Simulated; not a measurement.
# CoSi+ (septet): one geometry, many settings

What do other methods and options give for CoSi+ (septet) at this geometry, and how long do they take?

Program: an electronic-structure code, Gaussian basis. Level of theory: the settings change from run to run. These are calculated values, not measurements.

9 further runs of the same task are left out: 3 that didn't finish, 6 set aside as unsound or not needed. Runs told in other sessions of the task aren't counted.

## (1) The geometry

The geometry is a PBE0/def2-TZVP stationary point (not a proven minimum) of the parent state, kept for this charge and spin.

2 atoms, charge 1, spin multiplicity 7.

Atoms are counted from 1 here; the program's logs count them from 0.

Bond lengths: Co1–Si2 2.358 Å.

## (2) BCCD on ROHF/def2-SVP

Contents of in.yaml:

```yaml
crystal:
  periodic: [false, false, false]
  atoms:
    - {symbol: Co, position_ang: [0.000000, 0.000000, 0.000000]}
    - {symbol: Si, position_ang: [0.000000, 0.000000, 2.357600]}
basis:
  gaussian: {orbitals: def2-SVP}
total_charge: 1
magnetization: {spin_polarized: false, initial_magnetization: 6}
correlation: {method: bccd, electrons: outside_noble_gas}
scf: {omitted_lower_state_checks: [cluster_reference]}
```

On the command line:

```
$ dft run in.yaml --threads 1 --pin off --events-out ev --progress --plain --max-ram 2393MiB
```

The log of the run (excerpt; [...] marks lines left out):

```text
Functional definition: HF
  name "HF"
  cite "Fock, Z. Phys. 61, 126 (1930) doi:10.1007/BF01340294"
  parent pbe
[...]
498 factors; integrals over basis functions are off by at most 1.3e-3 eV
[...]
mean field -45435.27006288 eV, -1669.7153776786 hartree, gradient 5.9e-6 eV, S^2 12.000000; 31 other end points of the search recorded, 0 dependent functions left out
14 core orbitals not correlated: weight in the atoms' cores, before any rotation towards them, 1.000 or more for the frozen orbitals, at most 0.000 for the correlated occupied ones
reference -45435.27006288 eV, -1669.7153776786 hartree; 9, 3 occupied and 26, 32 virtual orbitals, 498 factors
second order -4.86676231 eV of doubles, -0.08310358 eV of singles
cycle   1  -5.24337011 eV  change   -2.9e-1 eV  update   7.2e-2
[...]
cycle  20  -5.44355196 eV  change    3.5e-6 eV  update   1.4e-5
Total energy: -45440.71361484 eV, -1669.9154245233 hartree
Checks for a lower state left out: cluster_reference
```

Run time: 11 s. Hardware: 1 thread of Arm Neoverse V2, shared host.

From the report: correlation -5.4436 eV; largest double amplitude 0.05.

## (3) CASSCF(8,9)/6-31G

Contents of in.yaml:

```yaml
crystal:
  periodic: [false, false, false]
  atoms:
    - {symbol: Co, position_ang: [0.000000, 0.000000, 0.000000]}
    - {symbol: Si, position_ang: [0.000000, 0.000000, 2.357600]}
basis:
  gaussian: {orbitals: 6-31G}
total_charge: 1
magnetization: {spin_polarized: false, initial_magnetization: 6}
correlation: {active_space: {window: {electrons: 8, orbitals: 9}}}
output: {forces: true}
```

Launched as before.

The log of the run (excerpt; [...] marks lines left out):

```text
Functional definition: HF
  name "HF"
  cite "Fock, Z. Phys. 61, 126 (1930) doi:10.1007/BF01340294"
  parent pbe
[...]
414 factors; integrals over basis functions are off by at most 1.9e-4 eV
[...]
mean field -45437.04816493 eV, -1669.7807217238 hartree, gradient 2.2e-8 eV, S^2 12.000000; 24 other end points of the search recorded, 0 dependent functions left out
reference -45437.04816493 eV, -1669.7807217238 hartree; 23, 17 occupied and 19, 25 virtual orbitals, 414 factors
state -45437.64916144 eV, -1669.8028079381 hartree
[...]
Total energy: -45437.64916144 eV, -1669.8028079381 hartree
Atom 0 at     0.000000     0.000000     0.000000 Å, force    -0.000000    -0.000000    -1.105865 eV/Å
Atom 1 at     0.000000     0.000000     2.357600 Å, force     0.000000     0.000000     1.105865 eV/Å
Dipole moment:     0.000108     0.000125    -0.699608 e Å
```

Wall time 23 s (1 thread of Arm Neoverse V2, shared host).

From the report: 324 determinants; active occupations 1.96, 1.00, 1.00, 1.00, 1.00, 1.00, 0.99, 0.03, 0.01.

## (4) BCCD(T) on ROHF/def2-SVP

Contents of in.yaml:

```yaml
crystal:
  periodic: [false, false, false]
  atoms:
    - {symbol: Co, position_ang: [0.000000, 0.000000, 0.000000]}
    - {symbol: Si, position_ang: [0.000000, 0.000000, 2.357600]}
basis:
  gaussian: {orbitals: def2-SVP}
total_charge: 1
magnetization: {spin_polarized: false, initial_magnetization: 6}
correlation: {method: bccd_t, electrons: outside_noble_gas}
```

Launched as before.

The log of the run (excerpt; [...] marks lines left out):

```text
Functional definition: HF
  name "HF"
  cite "Fock, Z. Phys. 61, 126 (1930) doi:10.1007/BF01340294"
  parent pbe
[...]
498 factors; integrals over basis functions are off by at most 1.3e-3 eV
[...]
mean field -45435.27006288 eV, -1669.7153776786 hartree, gradient 5.9e-6 eV, S^2 12.000000; 44 other end points of the search recorded, 0 dependent functions left out
[...]
determinant -45435.27006288 eV, -1669.7153776786 hartree, with singles and doubles -45440.72904345 eV, -1669.9159915144 hartree
determinant -45435.24282090 eV, -1669.7143765543 hartree, with singles and doubles -45440.68606499 eV, -1669.9144120849 hartree
determinant -45435.17009325 eV, -1669.7117038626 hartree, with singles and doubles -45440.57896144 eV, -1669.9104761022 hartree
determinant -45434.87925173 eV, -1669.7010156337 hartree, with singles and doubles -45440.51343717 eV, -1669.9080681299 hartree
[...]
determinant -45435.17009325 eV, -1669.7117038626 hartree, with singles and doubles -45440.57987522 eV, -1669.9105096831 hartree
determinant -45434.87925173 eV, -1669.7010156337 hartree, with singles and doubles -45440.58440670 eV, -1669.9106762119 hartree
determinant -45434.81015167 eV, -1669.6984762536 hartree, with singles and doubles -45440.47307258 eV, -1669.9065847583 hartree
[...]
14 core orbitals not correlated: weight in the atoms' cores, before any rotation towards them, 1.000 or more for the frozen orbitals, at most 0.000 for the correlated occupied ones
reference -45435.27006288 eV, -1669.7153776786 hartree; 9, 3 occupied and 26, 32 virtual orbitals, 498 factors
second order -4.86676231 eV of doubles, -0.08310358 eV of singles
cycle   1  -5.44757242 eV  change    1.5e-2 eV  update   8.9e-3
[...]
cycle  17  -5.44355615 eV  change   -1.1e-6 eV  update   1.1e-5
perturbative correction -0.18158934 eV, -0.0066732851 hartree
Total energy: -45440.89520836 eV, -1669.9220979622 hartree
```

It took 37 s on 1 thread of Arm Neoverse V2, shared host.

From the report: correlation -5.6251 eV; largest double amplitude 0.05.

## (5) All runs side by side

```tsv
level	correlated	functions	energy (eV)	time
BCCD on ROHF/def2-SVP	outside noble gas	49	-45440.7136	11 s
CASSCF(8,9)/6-31G		42	-45437.6492	23 s
BCCD(T) on ROHF/def2-SVP	outside noble gas	49	-45440.8952	37 s
```

## (6) Outcome

| quantity | value |
| --- | --- |
| runs | 3 |
| quickest | BCCD on ROHF/def2-SVP, 11 s |
| slowest | BCCD(T) on ROHF/def2-SVP, 37 s |

In words: Total energies in different bases, with other cores or another treatment of relativity can't be set against each other. BCCD(T) on ROHF/def2-SVP took 3 times as long as BCCD on ROHF/def2-SVP; the jobs differ in more than the method.
